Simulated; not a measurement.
**AuC (doublet): from Hartree-Fock to the top rungs at distance Au1–C2 = 1.866 Å, def2-SVP**

Aim: climb from Hartree-Fock through coupled cluster and multireference methods for AuC (doublet) at one geometry and basis, and see what each rung misses.

Method: def2-SVP, core rule «outside noble gas», up to 5 orbitals frozen; program: unnamed code, Gaussian basis.

Plan: UHF; CCSD(T) on ROHF; CCSD(T) on UHF; CISD; CCSDT(Q) on ROHF; CCSDT(Q) on UHF; CASSCF and MRCISD+Q, 3 electrons in 3 orbitals; CASSCF and NEVPT2, 3 electrons in 3 orbitals; CASSCF and MRCISD+Q, 15 electrons in 10 orbitals; CASSCF and NEVPT2, 15 electrons in 10 orbitals.

18 further runs of the same task are left out: 15 that didn't finish, 3 set aside as unsound or not needed.

### Step 1. The geometry

The geometry derives from a PBE0/def2-TZVP stationary point (not a proven minimum). One bond is set to the value named and the two fragments are kept rigid. No spin-orbit coupling is included. Elements past krypton take def2 core potentials.

2 atoms, charge 0, spin multiplicity 2.

Atoms are counted from 1 here; the program's logs count them from 0.

Bond lengths: Au1–C2 1.866 Å.

In the tables R marks a restricted open-shell determinant and U an unrestricted one; 'pair' is the active space of 3 electrons in 3 orbitals; 'valence' is the active space of 15 electrons in 10 orbitals; energies count from the table's Hartree-Fock row.

### Step 2. UHF

Input file in.yaml:

```yaml
crystal:
  periodic: [false, false, false]
  atoms:
    - {symbol: Au, position_ang: [0.000000, 0.000000, 0.000000]}
    - {symbol: C, position_ang: [0.000000, 0.000000, 1.865600]}
basis:
  gaussian: {orbitals: def2-SVP}
magnetization: {spin_polarized: true, initial_magnetization: 1}
hamiltonian: {xc: hf}
output: {orbitals: {seedname: orbitals}}
```

Launch:

```console
dft run in.yaml --threads 1 --pin off --events-out ev --progress --plain --max-ram 2393MiB
```

Output:

```text
Functional definition: HF
  name "HF"
  cite "Fock, Z. Phys. 61, 126 (1930) doi:10.1007/BF01340294"
  parent pbe
  exchange = exact_x
  correlation = 0
472 factors; integrals over basis functions are off by at most 1.1e-3 eV
mean field evaluation 1: about -4690.5960 eV, gradient 1.4e1 eV
mean field evaluation 2: about -4690.6043 eV, gradient 1.4e1 eV
mean field evaluation 4: about -4691.9637 eV, gradient 2.3e0 eV
mean field evaluation 8: about -4692.0905 eV, gradient 3.0e-1 eV
mean field evaluation 16: about -4692.1142 eV, gradient 1.4e-1 eV
mean field evaluation 32: about -4692.2518 eV, gradient 1.8e-1 eV
mean field evaluation 64: about -4691.9730 eV, gradient 1.2e0 eV
mean field evaluation 96: about -4689.4446 eV, gradient 6.3e0 eV
mean field evaluation 128: about -4689.9303 eV, gradient 6.7e-6 eV
mean field evaluation 160: about -4692.0486 eV, gradient 1.2e0 eV
mean field evaluation 192: about -4691.8370 eV, gradient 2.0e0 eV
mean field evaluation 224: about -4692.1084 eV, gradient 1.9e-1 eV
mean field evaluation 256: about -4685.2068 eV, gradient 1.3e1 eV
mean field evaluation 288: about -4691.1182 eV, gradient 1.4e0 eV
mean field evaluation 320: about -4691.5148 eV, gradient 5.0e-2 eV
mean field evaluation 352: about -4692.1144 eV, gradient 5.2e-4 eV
mean field evaluation 384: about -4686.1733 eV, gradient 1.1e1 eV
mean field -4692.25328316 eV, -172.4371276327 hartree, gradient 3.7e-5 eV, S^2 1.292965; 17 other end points of the search recorded, 0 dependent functions left out
reference -4692.25328316 eV, -172.4371276327 hartree; 13, 12 occupied and 33, 34 virtual orbitals, 472 factors
Total energy: -4692.25328316 eV, -172.4371276327 hartree
```

Wall time 4.8 s (1 thread of Intel Xeon Platinum 8259CL at 2.50GHz, shared host).

From the report: ⟨S²⟩ of the determinant 1.293 (pure doublet: 0.75). The determinant is far from a pure spin state, so its energy mixes those of several spin states (harmless only where they are near-degenerate, as at dissociation).

### Step 3. CCSD(T) on ROHF

Input file in.yaml:

```yaml
crystal:
  periodic: [false, false, false]
  atoms:
    - {symbol: Au, position_ang: [0.000000, 0.000000, 0.000000]}
    - {symbol: C, position_ang: [0.000000, 0.000000, 1.865600]}
basis:
  gaussian: {orbitals: def2-SVP}
magnetization: {spin_polarized: false, initial_magnetization: 1}
correlation: {method: ccsd_t, electrons: outside_noble_gas}
```

Same command.

Output:

```text
Functional definition: HF
  name "HF"
  cite "Fock, Z. Phys. 61, 126 (1930) doi:10.1007/BF01340294"
  parent pbe
  exchange = exact_x
  correlation = 0
472 factors; integrals over basis functions are off by at most 1.1e-3 eV
mean field evaluation 1: about -4690.5121 eV, gradient 1.8e1 eV
mean field evaluation 2: about -4690.5203 eV, gradient 1.8e1 eV
mean field evaluation 4: about -4691.8770 eV, gradient 2.7e0 eV
mean field evaluation 8: about -4691.9785 eV, gradient 2.9e-1 eV
mean field evaluation 16: about -4687.4924 eV, gradient 9.7e0 eV
mean field evaluation 32: about -4689.7039 eV, gradient 2.3e-2 eV
mean field evaluation 64: about -4691.9784 eV, gradient 4.5e-1 eV
mean field evaluation 96: about -4691.9551 eV, gradient 1.5e0 eV
mean field evaluation 128: about -4685.6363 eV, gradient 3.8e-2 eV
mean field evaluation 160: about -4689.7030 eV, gradient 5.5e-3 eV
mean field evaluation 192: about -4689.7030 eV, gradient 5.1e-3 eV
mean field evaluation 224: about -4686.2726 eV, gradient 1.1e0 eV
mean field evaluation 256: about -4687.3199 eV, gradient 7.9e0 eV
mean field evaluation 288: about -4691.9797 eV, gradient 5.6e-3 eV
mean field evaluation 320: about -4689.7029 eV, gradient 1.3e-1 eV
mean field evaluation 352: about -4687.7763 eV, gradient 1.1e0 eV
mean field evaluation 384: about -4685.5606 eV, gradient 1.2e1 eV
mean field evaluation 416: about -4691.9797 eV, gradient 3.4e-3 eV
mean field evaluation 448: about -4685.1329 eV, gradient 1.0e1 eV
mean field evaluation 480: about -4686.8887 eV, gradient 3.7e-1 eV
mean field evaluation 512: about -4687.7946 eV, gradient 4.2e-1 eV
mean field evaluation 544: about -4687.1522 eV, gradient 3.0e0 eV
mean field evaluation 576: about -4689.7031 eV, gradient 1.5e-3 eV
mean field evaluation 608: about -4691.9797 eV, gradient 1.5e-3 eV
mean field evaluation 640: about -4679.3238 eV, gradient 4.8e1 eV
mean field evaluation 672: about -4685.9965 eV, gradient 1.0e0 eV
mean field evaluation 704: about -4683.6495 eV, gradient 2.0e-1 eV
mean field evaluation 736: about -4683.9585 eV, gradient 6.9e0 eV
mean field evaluation 768: about -4687.1702 eV, gradient 2.4e1 eV
mean field -4691.97967047 eV, -172.4270725516 hartree, gradient 8.4e-6 eV, S^2 0.750000; 7 other end points of the search recorded, 0 dependent functions left out
mean field evaluation 800: about -4692.1093 eV, gradient 1.6e-1 eV
mean field evaluation 832: about -4692.0713 eV, gradient 1.4e0 eV
mean field evaluation 864: about -4692.2533 eV, gradient 1.3e-6 eV
mean field evaluation 896: about -4692.1144 eV, gradient 6.6e-3 eV
mean field evaluation 928: about -4689.9303 eV, gradient 2.8e-3 eV
mean field evaluation 960: about -4689.9303 eV, gradient 2.9e-3 eV
mean field evaluation 992: about -4692.1141 eV, gradient 6.2e-2 eV
mean field evaluation 1024: about -4692.0377 eV, gradient 2.8e0 eV
mean field evaluation 1056: about -4691.3104 eV, gradient 1.3e0 eV
determinant -4691.97967047 eV, -172.4270725516 hartree, with singles and doubles -4702.50872309 eV, -172.8140080988 hartree
determinant -4689.86881868 eV, -172.3495001794 hartree, with singles and doubles -4700.30060832 eV, -172.7328613776 hartree
determinant -4689.70305079 eV, -172.3434083215 hartree, with singles and doubles -4699.83346498 eV, -172.7156941763 hartree
unrestricted determinant -4692.25328316 eV, -172.4371276327 hartree, S^2 1.2930
5 core orbitals not correlated: weight in the atoms' cores, before any rotation towards them, 1.000 or more for the frozen orbitals, at most 0.000 for the correlated occupied ones
reference -4691.97967047 eV, -172.4270725516 hartree; 8, 7 occupied and 33, 34 virtual orbitals, 472 factors
second order -10.53681158 eV of doubles, -0.06982413 eV of singles
cycle   1  -10.53078321 eV  change   -1.7e-3 eV  update   2.1e-3
cycle   2  -10.53153747 eV  change   -7.5e-4 eV  update   1.3e-3
cycle   3  -10.53115315 eV  change    3.8e-4 eV  update   7.5e-4
cycle   4  -10.53232313 eV  change   -1.2e-3 eV  update   2.9e-4
cycle   5  -10.53256858 eV  change   -2.5e-4 eV  update   1.2e-4
cycle   6  -10.53263341 eV  change   -6.5e-5 eV  update   3.9e-5
cycle   7  -10.53268738 eV  change   -5.4e-5 eV  update   2.3e-5
cycle   8  -10.53264785 eV  change    4.0e-5 eV  update   1.2e-5
cycle   9  -10.53264070 eV  change    7.2e-6 eV  update   5.5e-6
perturbative correction -0.40994192 eV, -0.0150650876 hartree
Total energy: -4702.92225308 eV, -172.8292050456 hartree
```

Run time: 14 s. Hardware: 1 thread of Intel Xeon Platinum 8259CL at 2.50GHz, shared host.

From the report: correlation -10.9426 eV; T1 0.045; largest double amplitude 0.08.

### Step 4. CCSD(T) on UHF

Changes to in.yaml since step 3:

```diff
@@ -7,3 +7,3 @@
   gaussian: {orbitals: def2-SVP}
-magnetization: {spin_polarized: false, initial_magnetization: 1}
+magnetization: {spin_polarized: true, initial_magnetization: 1}
 correlation: {method: ccsd_t, electrons: outside_noble_gas}
```

Launched as before.

Output:

```text
Functional definition: HF
  name "HF"
  cite "Fock, Z. Phys. 61, 126 (1930) doi:10.1007/BF01340294"
  parent pbe
  exchange = exact_x
  correlation = 0
472 factors; integrals over basis functions are off by at most 1.1e-3 eV
mean field evaluation 1: about -4690.5960 eV, gradient 1.4e1 eV
mean field evaluation 2: about -4690.6043 eV, gradient 1.4e1 eV
mean field evaluation 4: about -4691.9637 eV, gradient 2.3e0 eV
mean field evaluation 8: about -4692.0905 eV, gradient 3.0e-1 eV
mean field evaluation 16: about -4692.1142 eV, gradient 1.4e-1 eV
mean field evaluation 32: about -4692.1743 eV, gradient 5.8e-1 eV
mean field evaluation 64: about -4691.5825 eV, gradient 5.8e0 eV
mean field evaluation 96: about -4679.9903 eV, gradient 2.1e2 eV
mean field evaluation 128: about -4679.9441 eV, gradient 2.1e2 eV
mean field evaluation 160: about -4692.0815 eV, gradient 2.9e-1 eV
mean field evaluation 192: about -4692.1144 eV, gradient 2.5e-6 eV
mean field evaluation 224: about -4691.5074 eV, gradient 3.3e-1 eV
mean field evaluation 256: about -4689.4132 eV, gradient 1.1e0 eV
mean field evaluation 288: about -4692.0760 eV, gradient 1.1e0 eV
mean field evaluation 320: about -4692.1144 eV, gradient 3.7e-2 eV
mean field evaluation 352: about -4690.8136 eV, gradient 4.1e0 eV
mean field evaluation 384: about -4692.2521 eV, gradient 1.1e-1 eV
mean field evaluation 416: about -4689.7162 eV, gradient 1.2e1 eV
mean field evaluation 448: about -4692.2495 eV, gradient 1.9e-1 eV
mean field evaluation 480: about -4691.2995 eV, gradient 6.0e-1 eV
mean field evaluation 512: about -4688.8652 eV, gradient 1.6e0 eV
mean field evaluation 544: about -4688.8841 eV, gradient 1.5e-1 eV
mean field evaluation 576: about -4688.8854 eV, gradient 1.3e-1 eV
mean field evaluation 608: about -4688.4269 eV, gradient 2.2e-1 eV
mean field evaluation 640: about -4692.2532 eV, gradient 2.0e-2 eV
mean field evaluation 672: about -4689.9563 eV, gradient 1.2e-2 eV
mean field evaluation 704: about -4692.0845 eV, gradient 4.8e-1 eV
mean field evaluation 736: about -4691.5148 eV, gradient 1.0e-3 eV
mean field evaluation 768: about -4691.3304 eV, gradient 7.1e-4 eV
mean field evaluation 800: about -4689.9564 eV, gradient 1.7e-3 eV
mean field evaluation 832: about -4689.8937 eV, gradient 3.0e-3 eV
mean field evaluation 864: about -4688.7288 eV, gradient 1.6e0 eV
mean field evaluation 896: about -4688.8876 eV, gradient 1.5e-1 eV
mean field evaluation 928: about -4688.8735 eV, gradient 2.7e-1 eV
mean field evaluation 960: about -4688.9012 eV, gradient 2.2e-1 eV
mean field evaluation 992: about -4688.8951 eV, gradient 1.3e-1 eV
mean field evaluation 1024: about -4688.8890 eV, gradient 1.4e-1 eV
mean field evaluation 1056: about -4692.1144 eV, gradient 7.6e-4 eV
mean field evaluation 1088: about -4689.3042 eV, gradient 1.7e-2 eV
mean field evaluation 1120: about -4691.3284 eV, gradient 1.9e-1 eV
mean field evaluation 1152: about -4691.3242 eV, gradient 3.2e-1 eV
mean field evaluation 1184: about -4689.8782 eV, gradient 5.5e-2 eV
mean field -4692.25328316 eV, -172.4371276327 hartree, gradient 1.3e-6 eV, S^2 1.292955; 27 other end points of the search recorded, 0 dependent functions left out
determinant -4692.25328316 eV, -172.4371276327 hartree, with singles and doubles -4702.38757347 eV, -172.8095559323 hartree
determinant -4691.51481872 eV, -172.4099895651 hartree, with singles and doubles -4700.98377172 eV, -172.7579671696 hartree
determinant -4691.33036390 eV, -172.4032109754 hartree, with singles and doubles -4700.88240451 eV, -172.7542419931 hartree
determinant -4689.95635583 eV, -172.3527171101 hartree, with singles and doubles -4699.84790173 eV, -172.7162247173 hartree
determinant -4689.93033239 eV, -172.3517607663 hartree, with singles and doubles -4700.30533910 eV, -172.7330352304 hartree
determinant -4689.89367166 eV, -172.3504135093 hartree, with singles and doubles -4699.24982999 eV, -172.6942459862 hartree
determinant -4689.30425436 eV, -172.3287528231 hartree, with singles and doubles -4698.35590561 eV, -172.6613948712 hartree
determinant -4692.11442893 eV, -172.4320248339 hartree, with singles and doubles -4702.50245135 eV, -172.8137776165 hartree
5 core orbitals not correlated: weight in the atoms' cores, before any rotation towards them, 1.000 or more for the frozen orbitals, at most 0.000 for the correlated occupied ones
reference -4692.25328316 eV, -172.4371276327 hartree; 8, 7 occupied and 33, 34 virtual orbitals, 472 factors
second order -9.95021321 eV of doubles, -0.00000000 eV of singles
cycle   1  -10.14300799 eV  change   -8.7e-3 eV  update   1.5e-2
cycle   2  -10.16693320 eV  change   -2.4e-2 eV  update   1.3e-2
cycle   3  -10.18651888 eV  change   -2.0e-2 eV  update   9.9e-3
cycle   4  -10.20814718 eV  change   -2.2e-2 eV  update   7.0e-3
cycle   5  -10.23184139 eV  change   -2.4e-2 eV  update   3.7e-3
cycle   6  -10.23635241 eV  change   -4.5e-3 eV  update   1.8e-3
cycle   7  -10.23811432 eV  change   -1.8e-3 eV  update   9.7e-4
cycle   8  -10.23648252 eV  change    1.6e-3 eV  update   5.5e-4
cycle   9  -10.23630038 eV  change    1.8e-4 eV  update   2.9e-4
cycle  10  -10.23646103 eV  change   -1.6e-4 eV  update   1.6e-4
cycle  11  -10.23644553 eV  change    1.6e-5 eV  update   6.2e-5
cycle  12  -10.23639416 eV  change    5.1e-5 eV  update   3.2e-5
cycle  13  -10.23638645 eV  change    7.7e-6 eV  update   1.4e-5
perturbative correction -0.40549822 eV, -0.0149017846 hartree
Total energy: -4702.89516783 eV, -172.8282096809 hartree
```

Wall time 30 s (1 thread of Intel Xeon Platinum 8259CL at 2.50GHz, shared host).

From the report: ⟨S²⟩ of the determinant 1.293 (pure doublet: 0.75); correlation -10.6419 eV; T1 0.092; largest double amplitude 0.06. The determinant is far from a pure spin state, so its energy mixes those of several spin states (harmless only where they are near-degenerate, as at dissociation).

### Step 5. CISD

Input file in.yaml:

```yaml
crystal:
  periodic: [false, false, false]
  atoms:
    - {symbol: Au, position_ang: [0.000000, 0.000000, 0.000000]}
    - {symbol: C, position_ang: [0.000000, 0.000000, 1.865600]}
basis:
  gaussian: {orbitals: def2-SVP}
magnetization: {spin_polarized: false, initial_magnetization: 1}
correlation: {active_space: {ras: {orbitals: [7, 1, 33], electrons: 15, max_holes: 2, max_particles: 2}, fixed_orbitals: true}}
```

Launched as before.

Output:

```text
Functional definition: HF
  name "HF"
  cite "Fock, Z. Phys. 61, 126 (1930) doi:10.1007/BF01340294"
  parent pbe
  exchange = exact_x
  correlation = 0
472 factors; integrals over basis functions are off by at most 1.1e-3 eV
mean field evaluation 1: about -4690.5121 eV, gradient 1.8e1 eV
mean field evaluation 2: about -4690.5203 eV, gradient 1.8e1 eV
mean field evaluation 4: about -4691.8770 eV, gradient 2.7e0 eV
mean field evaluation 8: about -4691.9785 eV, gradient 2.9e-1 eV
mean field evaluation 16: about -4688.9673 eV, gradient 6.6e0 eV
mean field evaluation 32: about -4691.9797 eV, gradient 8.0e-5 eV
mean field evaluation 64: about -4691.8441 eV, gradient 2.6e0 eV
mean field -4691.97967047 eV, -172.4270725516 hartree, gradient 8.4e-6 eV, S^2 0.750000; 7 other end points of the search recorded, 0 dependent functions left out
reference -4691.97967047 eV, -172.4270725516 hartree; 13, 12 occupied and 33, 34 virtual orbitals, 472 factors
state -4701.34962231 eV, -172.7714119308 hartree
Total energy: -4701.34962231 eV, -172.7714119308 hartree
```

Wall time 21 s (1 thread of Intel Xeon Platinum 8259CL at 2.50GHz, shared host).

From the report: 35,678 determinants.

### Step 6. CCSDT(Q) on ROHF

Changes to in.yaml since step 5:

```diff
@@ -8,2 +8,2 @@
 magnetization: {spin_polarized: false, initial_magnetization: 1}
-correlation: {active_space: {ras: {orbitals: [7, 1, 33], electrons: 15, max_holes: 2, max_particles: 2}, fixed_orbitals: true}}
+correlation: {method: ccsdt_q, electrons: outside_noble_gas}
```

Same command.

Output:

```text
Functional definition: HF
  name "HF"
  cite "Fock, Z. Phys. 61, 126 (1930) doi:10.1007/BF01340294"
  parent pbe
  exchange = exact_x
  correlation = 0
838 factors; integrals over basis functions are off by at most 1.7e-7 eV
mean field evaluation 1: about -4690.4277 eV, gradient 1.8e1 eV
mean field evaluation 2: about -4690.5422 eV, gradient 1.8e1 eV
mean field evaluation 4: about -4691.8752 eV, gradient 2.7e0 eV
mean field evaluation 8: about -4691.9787 eV, gradient 2.8e-1 eV
mean field evaluation 16: about -4691.9797 eV, gradient 1.8e-6 eV
mean field evaluation 32: about -4679.5865 eV, gradient 2.3e1 eV
mean field evaluation 64: about -4689.4472 eV, gradient 1.4e0 eV
mean field evaluation 96: about -4686.1263 eV, gradient 1.7e1 eV
mean field evaluation 128: about -4689.9397 eV, gradient 1.1e0 eV
mean field evaluation 160: about -4686.1187 eV, gradient 9.3e-2 eV
mean field evaluation 192: about -4691.9788 eV, gradient 1.9e-1 eV
mean field evaluation 224: about -4689.7949 eV, gradient 3.9e0 eV
mean field evaluation 256: about -4689.7031 eV, gradient 7.2e-4 eV
mean field evaluation 288: about -4686.3397 eV, gradient 1.2e0 eV
mean field evaluation 320: about -4686.8898 eV, gradient 2.3e-2 eV
mean field evaluation 352: about -4689.8689 eV, gradient 7.9e-4 eV
mean field evaluation 384: about -4689.7031 eV, gradient 2.5e-2 eV
mean field evaluation 416: about -4689.7031 eV, gradient 1.9e-6 eV
mean field evaluation 448: about -4683.0298 eV, gradient 3.9e1 eV
mean field evaluation 480: about -4691.9797 eV, gradient 7.3e-3 eV
mean field evaluation 512: about -4691.9276 eV, gradient 1.6e0 eV
mean field evaluation 544: about -4686.2509 eV, gradient 2.1e0 eV
mean field evaluation 576: about -4686.1572 eV, gradient 2.4e-2 eV
mean field evaluation 608: about -4686.8815 eV, gradient 1.0e-2 eV
mean field evaluation 640: about -4687.7987 eV, gradient 6.7e-3 eV
mean field evaluation 672: about -4687.7987 eV, gradient 2.4e-3 eV
mean field evaluation 704: about -4689.5444 eV, gradient 3.0e0 eV
mean field evaluation 736: about -4691.9797 eV, gradient 8.0e-4 eV
mean field evaluation 768: about -4686.0092 eV, gradient 5.8e-4 eV
mean field evaluation 800: about -4681.6282 eV, gradient 1.7e1 eV
mean field evaluation 832: about -4676.4098 eV, gradient 2.3e1 eV
mean field evaluation 864: about -4685.6363 eV, gradient 2.3e-2 eV
mean field -4691.97971961 eV, -172.4270743577 hartree, gradient 1.8e-6 eV, S^2 0.750000; 7 other end points of the search recorded, 0 dependent functions left out
mean field evaluation 896: about -4692.1145 eV, gradient 5.6e-3 eV
mean field evaluation 928: about -4692.1103 eV, gradient 1.7e-1 eV
mean field evaluation 960: about -4692.2533 eV, gradient 1.0e-2 eV
mean field evaluation 992: about -4691.9335 eV, gradient 5.9e-1 eV
mean field evaluation 1024: about -4692.1145 eV, gradient 2.9e-6 eV
mean field evaluation 1056: about -4689.9304 eV, gradient 6.8e-6 eV
mean field evaluation 1088: about -4689.9293 eV, gradient 2.3e-1 eV
mean field evaluation 1120: about -4692.1145 eV, gradient 8.1e-3 eV
mean field evaluation 1152: about -4682.7769 eV, gradient 1.9e1 eV
mean field evaluation 1184: about -4692.1145 eV, gradient 8.6e-4 eV
mean field evaluation 1216: about -4692.1055 eV, gradient 2.8e-1 eV
mean field evaluation 1248: about -4691.8712 eV, gradient 7.2e0 eV
determinant -4691.97971961 eV, -172.4270743577 hartree, with singles and doubles -4702.50880302 eV, -172.8140110361 hartree
determinant -4689.86885925 eV, -172.3495016700 hartree, with singles and doubles -4700.30069119 eV, -172.7328644230 hartree
determinant -4689.70310764 eV, -172.3434104110 hartree, with singles and doubles -4699.83355441 eV, -172.7156974629 hartree
unrestricted determinant -4692.25333751 eV, -172.4371296298 hartree, S^2 1.2930
5 core orbitals not correlated: weight in the atoms' cores, before any rotation towards them, 1.000 or more for the frozen orbitals, at most 0.000 for the correlated occupied ones
reference -4691.97971961 eV, -172.4270743577 hartree; 8, 7 occupied and 33, 34 virtual orbitals, 838 factors
second order -10.53685207 eV of doubles, -0.06982461 eV of singles
cycle   1  -9.87711883 eV  change    7.3e-1 eV  update   1.7e-1
cycle   2  -10.51333950 eV  change   -6.4e-1 eV  update   9.4e-2
cycle   3  -10.91341192 eV  change   -4.0e-1 eV  update   5.2e-2
cycle   4  -10.98376349 eV  change   -7.0e-2 eV  update   2.8e-2
cycle   5  -10.93498732 eV  change    4.9e-2 eV  update   1.5e-2
cycle   6  -10.94644028 eV  change   -1.1e-2 eV  update   7.0e-3
cycle   7  -10.95707599 eV  change   -1.1e-2 eV  update   3.4e-3
cycle   8  -10.95946626 eV  change   -2.4e-3 eV  update   1.9e-3
cycle   9  -10.95815074 eV  change    1.3e-3 eV  update   1.2e-3
cycle  10  -10.96013618 eV  change   -2.0e-3 eV  update   7.9e-4
cycle  11  -10.95881115 eV  change    1.3e-3 eV  update   5.2e-4
cycle  12  -10.95924916 eV  change   -4.4e-4 eV  update   3.1e-4
cycle  13  -10.95945927 eV  change   -2.1e-4 eV  update   1.9e-4
cycle  14  -10.95937589 eV  change    8.3e-5 eV  update   1.0e-4
cycle  15  -10.95932570 eV  change    5.0e-5 eV  update   6.3e-5
cycle  16  -10.95938760 eV  change   -6.2e-5 eV  update   3.9e-5
cycle  17  -10.95939200 eV  change   -4.4e-6 eV  update   2.5e-5
cycle  18  -10.95941588 eV  change   -2.4e-5 eV  update   1.3e-5
cycle  19  -10.95942127 eV  change   -5.4e-6 eV  update   7.6e-6
cycle  20  -10.95941919 eV  change    2.1e-6 eV  update   4.4e-6
cycle  21  -10.95941455 eV  change    4.6e-6 eV  update   2.7e-6
cycle  22  -10.95941505 eV  change   -5.0e-7 eV  update   1.8e-6
cycle  23  -10.95941497 eV  change    8.5e-8 eV  update   1.2e-6
perturbative correction -0.02006122 eV, -0.0007372363 hartree
Total energy: -4702.95919580 eV, -172.8305626655 hartree
```

Wall time 1.9 min (1 thread of Intel Xeon Platinum 8259CL at 2.50GHz, shared host); peak memory 0.93 GiB.

From the report: correlation -10.9795 eV; T1 0.047; largest double amplitude 0.10.

(Part 1 of 2 ends here.)
